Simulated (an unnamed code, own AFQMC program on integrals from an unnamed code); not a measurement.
# The silicon atom (triplet): AFQMC on the coupled-cluster ladder, aug-cc-pVDZ, part 2 of 2

unnamed code, Gaussian basis, and an in-house AFQMC program on its integrals; all values are calculated; aug-cc-pVDZ, frozen cores. The steps go on from the part before.

## Step 11: Full CI (quintet)

Input file in.yaml:

```yaml
crystal:
  periodic: [false, false, false]
  atoms:
    - {symbol: Si, position_ang: [0.000000, 0.000000, 0.000000]}
basis:
  gaussian: {orbitals: aug-cc-pVDZ}
magnetization: {spin_polarized: false, initial_magnetization: 4}
correlation: {method: fci, electrons: outside_noble_gas}
```

Started as:

```bash
$ dft run in.yaml --threads 1 --pin off --events-out ev --progress --plain --max-ram 24576MiB --backend cuda --devices 0, --max-vram 18GiB
```

Output:

```text
Functional definition: HF
  name "HF"
  cite "Fock, Z. Phys. 61, 126 (1930) doi:10.1007/BF01340294"
  parent pbe
  exchange = exact_x
  correlation = 0
217 factors; integrals over basis functions are off by at most 2.3e-8 eV
mean field evaluation 1: about -7855.8129 eV, gradient 9.1e0 eV
mean field evaluation 2: about -7855.8129 eV, gradient 9.1e0 eV
mean field evaluation 4: about -7857.3942 eV, gradient 4.0e-1 eV
mean field evaluation 8: about -7857.3997 eV, gradient 7.5e-3 eV
mean field -7857.39965124 eV, -288.7541112463 hartree, gradient 2.2e-6 eV, S^2 6.000000; 0 other end points of the search recorded, 0 dependent functions left out
mean field evaluation 16: about -7857.2290 eV, gradient 3.1e0 eV
5 core orbitals not correlated: weight in the atoms' cores, before any rotation towards them, 1.000 or more for the frozen orbitals, at most 0.000 for the correlated occupied ones
reference -7857.39965124 eV, -288.7541112463 hartree; 4, 0 occupied and 18, 22 virtual orbitals, 217 factors
state -7858.07776770 eV, -288.7790315665 hartree
Total energy: -7858.07776770 eV, -288.7790315665 hartree
```

It took 4.9 s on 1 × NVIDIA H100 80GB HBM3 with 1 thread of AMD EPYC 7R13 (Zen 3), shared host.

From the report: 969 determinants, symmetry Au.

## Step 12: CCSDT(Q) on UHF

Input file in.yaml:

```yaml
crystal:
  periodic: [false, false, false]
  atoms:
    - {symbol: Si, position_ang: [0.000000, 0.000000, 0.000000]}
basis:
  gaussian: {orbitals: aug-cc-pVDZ}
magnetization: {spin_polarized: true, initial_magnetization: 2}
correlation: {method: ccsdt_q, electrons: outside_noble_gas}
```

Launched as before.

Output:

```text
Functional definition: HF
  name "HF"
  cite "Fock, Z. Phys. 61, 126 (1930) doi:10.1007/BF01340294"
  parent pbe
  exchange = exact_x
  correlation = 0
217 factors; integrals over basis functions are off by at most 2.3e-8 eV
mean field evaluation 1: about -7859.7967 eV, gradient 3.7e0 eV
mean field evaluation 2: about -7859.7975 eV, gradient 3.7e0 eV
mean field evaluation 4: about -7860.0345 eV, gradient 1.4e-1 eV
mean field evaluation 8: about -7860.0344 eV, gradient 5.3e-7 eV
mean field evaluation 16: about -7860.0344 eV, gradient 1.7e-3 eV
mean field evaluation 32: about -7860.0344 eV, gradient 1.4e-2 eV
mean field evaluation 64: about -7850.2388 eV, gradient 1.9e0 eV
mean field -7860.03439493 eV, -288.8509362912 hartree, gradient 6.2e-7 eV, S^2 2.013621; 4 other end points of the search recorded, 0 dependent functions left out
5 core orbitals not correlated: weight in the atoms' cores, before any rotation towards them, 1.000 or more for the frozen orbitals, at most 0.000 for the correlated occupied ones
reference -7860.03439493 eV, -288.8509362912 hartree; 3, 1 occupied and 19, 21 virtual orbitals, 217 factors
second order -1.26625403 eV of doubles, -0.00000000 eV of singles
cycle   1  -1.62608668 eV  change   -3.6e-1 eV  update   6.0e-2
cycle   2  -1.82739765 eV  change   -2.0e-1 eV  update   2.6e-2
cycle   3  -1.84634994 eV  change   -1.9e-2 eV  update   6.2e-3
cycle   4  -1.84772488 eV  change   -1.4e-3 eV  update   1.4e-3
cycle   5  -1.84630234 eV  change    1.4e-3 eV  update   4.7e-4
cycle   6  -1.84634256 eV  change   -4.0e-5 eV  update   1.4e-4
cycle   7  -1.84650606 eV  change   -1.6e-4 eV  update   4.0e-5
cycle   8  -1.84647999 eV  change    2.6e-5 eV  update   1.1e-5
cycle   9  -1.84647872 eV  change    1.3e-6 eV  update   4.4e-6
cycle  10  -1.84647970 eV  change   -9.8e-7 eV  update   1.8e-6
cycle  11  -1.84648005 eV  change   -3.4e-7 eV  update   7.0e-7
cycle  12  -1.84648022 eV  change   -1.7e-7 eV  update   1.6e-7
perturbative correction -0.00117960 eV, -0.0000433494 hartree
Total energy: -7861.88205475 eV, -288.9188365370 hartree
```

Run time: 2.9 s. Hardware: 1 × NVIDIA H100 80GB HBM3 with 1 thread of AMD EPYC 7R13 (Zen 3), shared host.

From the report: ⟨S²⟩ of the determinant 2.014 (pure triplet: 2.00); correlation -1.8477 eV; T1 0.010; largest double amplitude 0.08.

## Step 13: Phaseless AFQMC, CISD trial on UHF

It reads the integrals that the CCSD(T) run on this determinant wrote.

Started as:

```bash
$ afqmc ham --method phaseless --trial cisd --walkers 4000 --populations 20 --least-time 60 --time-step 0.005 --steps-per-block 50 --equilibration-blocks 28 --max-blocks 4000 --target-error 7e-05 --factor-cut 1e-05 --start spin_pure --seed 2101 --release-times 0.24,0.5,1,1.5 --release-step 0.02 --release-every 3 --taylor-order 6
```

Output:

```text
orbitals 22  electrons 3 1  factors 119 of 145
reference energy -288.85093618 Eh
CCSD correlation -0.06608079 Eh in 9 cycles, weight of the determinant in the CISD state 0.9330
energy of the start -288.916952 Eh
 block  time / (1/Eh)  mean weight  energy / Eh
     1     0.250  1.0001  -288.916968
     2     0.500  1.0000  -288.917124
     3     0.750  0.9999  -288.917347
     4     1.000  0.9999  -288.917579
     5     1.250  1.0001  -288.917770
     6     1.500  1.0000  -288.917901
     7     1.750  1.0000  -288.918018
     8     2.000  1.0000  -288.918144
     9     2.250  0.9999  -288.918257
    10     2.500  1.0000  -288.918330
    11     2.750  0.9999  -288.918412
    12     3.000  1.0001  -288.918530
    13     3.250  1.0000  -288.918548
    14     3.500  1.0000  -288.918555
    15     3.750  1.0001  -288.918600
    16     4.000  0.9999  -288.918667
    17     4.250  1.0000  -288.918750
    18     4.500  1.0000  -288.918697
    19     4.750  1.0000  -288.918595
    20     5.000  0.9999  -288.918625
    21     5.250  1.0001  -288.918623
    22     5.500  1.0000  -288.918727
    23     5.750  1.0000  -288.918734
    24     6.000  0.9999  -288.918719
    25     6.250  0.9999  -288.918725
    26     6.500  1.0001  -288.918750
    27     6.750  0.9998  -288.918610
    28     7.000  1.0000  -288.918815
    29     7.250  1.0001  -288.918679
    30     7.500  1.0000  -288.918532
    31     7.750  1.0001  -288.918590
    32     8.000  1.0000  -288.918629
    33     8.250  1.0000  -288.918783
    34     8.500  1.0000  -288.918809
    35     8.750  1.0000  -288.918756
    36     9.000  1.0001  -288.918767
    37     9.250  1.0001  -288.918740
    38     9.500  1.0000  -288.918903
    39     9.750  1.0001  -288.918976
    40    10.000  1.0000  -288.918930
    41    10.250  0.9999  -288.918779
    42    10.500  1.0001  -288.918709
    43    10.750  0.9999  -288.918633
    44    11.000  1.0001  -288.918616
    45    11.250  1.0000  -288.918640
    46    11.500  1.0000  -288.918671
    47    11.750  1.0000  -288.918719
    48    12.000  1.0001  -288.918594
    49    12.250  0.9999  -288.918637
    50    12.500  1.0001  -288.918622
    51    12.750  0.9999  -288.918707
    52    13.000  1.0000  -288.918674
    53    13.250  0.9998  -288.918692
    54    13.500  0.9999  -288.918806
    55    13.750  1.0000  -288.918708
    56    14.000  1.0000  -288.918843
    57    14.250  0.9998  -288.918788
    58    14.500  1.0001  -288.918746
    59    14.750  1.0001  -288.918594
    60    15.000  0.9999  -288.918734
    61    15.250  0.9999  -288.918871
    62    15.500  1.0000  -288.918846
    63    15.750  1.0000  -288.918832
    64    16.000  1.0002  -288.918828
    65    16.250  0.9998  -288.918754
    66    16.500  1.0001  -288.918691
    67    16.750  1.0000  -288.918714
    68    17.000  0.9999  -288.918776
    69    17.250  1.0000  -288.918686
    70    17.500  1.0000  -288.918685
    71    17.750  0.9999  -288.918627
    72    18.000  0.9999  -288.918601
    73    18.250  1.0000  -288.918517
    74    18.500  0.9999  -288.918612
    75    18.750  1.0001  -288.918682
    76    19.000  1.0001  -288.918667
    77    19.250  0.9999  -288.918772
    78    19.500  1.0001  -288.918710
error from the spread of 20 populations
released: time / (1/Eh)  energy / Eh  error  mean overlap
  0.24  -288.918771  0.000050  1.0003
  0.50  -288.918765  0.000018  1.0001
  1.00  -288.918780  0.000017  1.0012
  1.50  -288.918800  0.000033  1.0003
energy -288.918718 +/- 0.000022 Eh
```

Energy -7861.8788 ± 0.0006 eV. Caveats: constraint bias not in the error.

## Step 14: Phaseless AFQMC, single-determinant trial on UHF

It reads the integrals that the CCSD(T) run on this determinant wrote.

Started as:

```bash
$ afqmc ham --method phaseless --trial hf --walkers 4000 --populations 20 --least-time 40 --time-step 0.005 --steps-per-block 20 --equilibration-blocks 112 --max-blocks 4000 --target-error 0.00036 --factor-cut 1e-05 --start spin_pure --seed 1941 --taylor-order 6
```

Output:

```text
orbitals 22  electrons 3 1  factors 119 of 145
reference energy -288.85093618 Eh
CCSD correlation -0.06608079 Eh in 9 cycles, weight of the determinant in the CISD state 0.9330
energy of the start -288.851052 Eh
 block  time / (1/Eh)  mean weight  energy / Eh
     1     0.100  1.0001  -288.857826
     2     0.200  1.0002  -288.863947
     3     0.300  1.0002  -288.868941
     4     0.400  1.0003  -288.873767
     5     0.500  1.0002  -288.877911
     6     0.600  1.0002  -288.881946
     7     0.700  1.0002  -288.885550
     8     0.800  1.0002  -288.888177
     9     0.900  1.0001  -288.890820
    10     1.000  1.0002  -288.893352
    15     1.500  1.0002  -288.902645
    22     2.200  1.0001  -288.910680
    29     2.900  1.0001  -288.913200
    36     3.600  1.0000  -288.914304
    43     4.300  1.0000  -288.915267
    50     5.000  1.0000  -288.916975
    57     5.700  1.0000  -288.917796
    64     6.400  1.0000  -288.917367
    71     7.100  0.9999  -288.917754
    78     7.800  1.0002  -288.918875
    85     8.500  1.0001  -288.916353
    92     9.200  1.0000  -288.916093
    99     9.900  1.0000  -288.914781
   106    10.600  1.0000  -288.915213
   113    11.300  0.9999  -288.913562
   120    12.000  1.0002  -288.915340
   127    12.700  0.9999  -288.916578
   134    13.400  1.0000  -288.916255
   141    14.100  0.9999  -288.916940
   148    14.800  1.0000  -288.918970
   155    15.500  0.9999  -288.916193
   162    16.200  0.9996  -288.918399
   169    16.900  1.0001  -288.916542
   176    17.600  0.9999  -288.915709
   183    18.300  0.9997  -288.915107
   190    19.000  0.9999  -288.915946
   197    19.700  0.9999  -288.913606
   204    20.400  1.0001  -288.915596
   211    21.100  1.0000  -288.916965
   218    21.800  0.9998  -288.916821
   225    22.500  1.0000  -288.914990
   232    23.200  0.9997  -288.914572
   239    23.900  1.0001  -288.916004
   246    24.600  1.0000  -288.916129
   253    25.300  0.9998  -288.915041
   260    26.000  1.0001  -288.914187
   267    26.700  1.0001  -288.914475
   274    27.400  1.0000  -288.914598
   281    28.100  1.0002  -288.914308
error from the spread of 20 populations
energy -288.915825 +/- 0.000356 Eh
```

Energy -7861.8001 ± 0.0097 eV. Caveats: constraint bias not in the error.

## Step 15: Free-projection AFQMC, CISD trial on UHF

It reads the integrals that the CCSD(T) run on this determinant wrote.

Started as:

```bash
$ afqmc ham --method free --trial cisd --walkers 4000 --time-step 0.03 --max-blocks 4000 --target-error 0.00014 --factor-cut 1e-05 --seed 8193 --times 0,0.3,0.6,1.2,1.8,2.4,3.6,4.8,6 --taylor-order 8
```

Output:

```text
orbitals 22  electrons 3 1  factors 119 of 145
reference energy -288.85093618 Eh
CCSD correlation -0.06608079 Eh in 9 cycles, weight of the determinant in the CISD state 0.9330
repeat  energy at the last time / Eh  error
    10  -288.918860  0.000032
    20  -288.918853  0.000021
    30  -288.918849  0.000016
time / (1/Eh)  energy / Eh  error  mean overlap
  0.00  -288.917013  0.000001  1.0716
  0.30  -288.917734  0.000005  1.0714
  0.60  -288.918153  0.000007  1.0715
  1.20  -288.918562  0.000008  1.0722
  1.80  -288.918714  0.000006  1.0736
  2.40  -288.918785  0.000010  1.0757
  3.60  -288.918818  0.000010  1.0780
  4.80  -288.918844  0.000012  1.0793
  6.00  -288.918847  0.000015  1.0813
energy -288.918847 +/- 0.000015 Eh
```

Hardware: 1 × NVIDIA H100 80GB HBM3 with 2 threads of AMD EPYC 7R13 (Zen 3), shared host.

Energy -7861.8823 ± 0.0004 eV. Caveats: remainder of the start not in the error.

## Step 16: All levels side by side

The full CI on restricted orbitals is not used as the yardstick for these unrestricted rows.

On the UHF determinant, counted from CCSDT(Q) (a yardstick, not exact):

| level | energy (eV) | from CCSDT(Q) (kJ/mol) | statistical error (kJ/mol) |
| --- | --- | --- | --- |
| HF | -7860.0344 | +178.3 |  |
| MP2 | -7861.3006 | +56.1 |  |
| CCSD | -7861.8325 | +4.8 |  |
| CCSD(T) | -7861.8676 | +1.4 |  |
| CCSDT(Q) | -7861.8821 | 0.0 |  |
| Phaseless AFQMC, CISD trial, step 0.005, 4000 walkers | -7861.8788 | +0.3 | 0.1 |
| Phaseless AFQMC, single-determinant trial, step 0.005, 4000 walkers | -7861.8001 | +7.9 | 0.9 |
| Free-projection AFQMC, CISD trial, step 0.03, 4000 walkers | -7861.8823 | 0.0 | 0.0 |

The functionals' totals stand on their own zeros and serve differences with other points: PBE -7870.086 eV; r2SCAN -7873.329 eV; PBE0 -7870.845 eV; B3LYP -7874.699 eV; wB97M-V -7873.673 eV; B2PLYP -7870.883 eV.

## Step 17: Outcome

The summary covers parts 1 to 2.

| quantity | value |
| --- | --- |
| CCSD(T) on UHF from CCSDT(Q) | +1.4 kJ/mol |
| Phaseless AFQMC, CISD trial on UHF from CCSDT(Q) | +0.3 ± 0.1 kJ/mol |
| Phaseless AFQMC, single-determinant trial on UHF from CCSDT(Q) | +7.9 ± 0.9 kJ/mol |
| Free-projection AFQMC, CISD trial on UHF from CCSDT(Q) | 0.0 ± 0.0 kJ/mol |

On UHF the phaseless walk with the CISD trial lies +0.3 kJ/mol from CCSDT(Q), 5 times its error bar. A single-determinant trial moves the result by +7.6 kJ/mol. Free projection has no constraint; at the last time it gives 0.0 ± 0.0 kJ/mol, and from a start that isn't spin pure other spins can mix in. Error bars are statistical and leave out the constraint, the time step and what remains of the start.
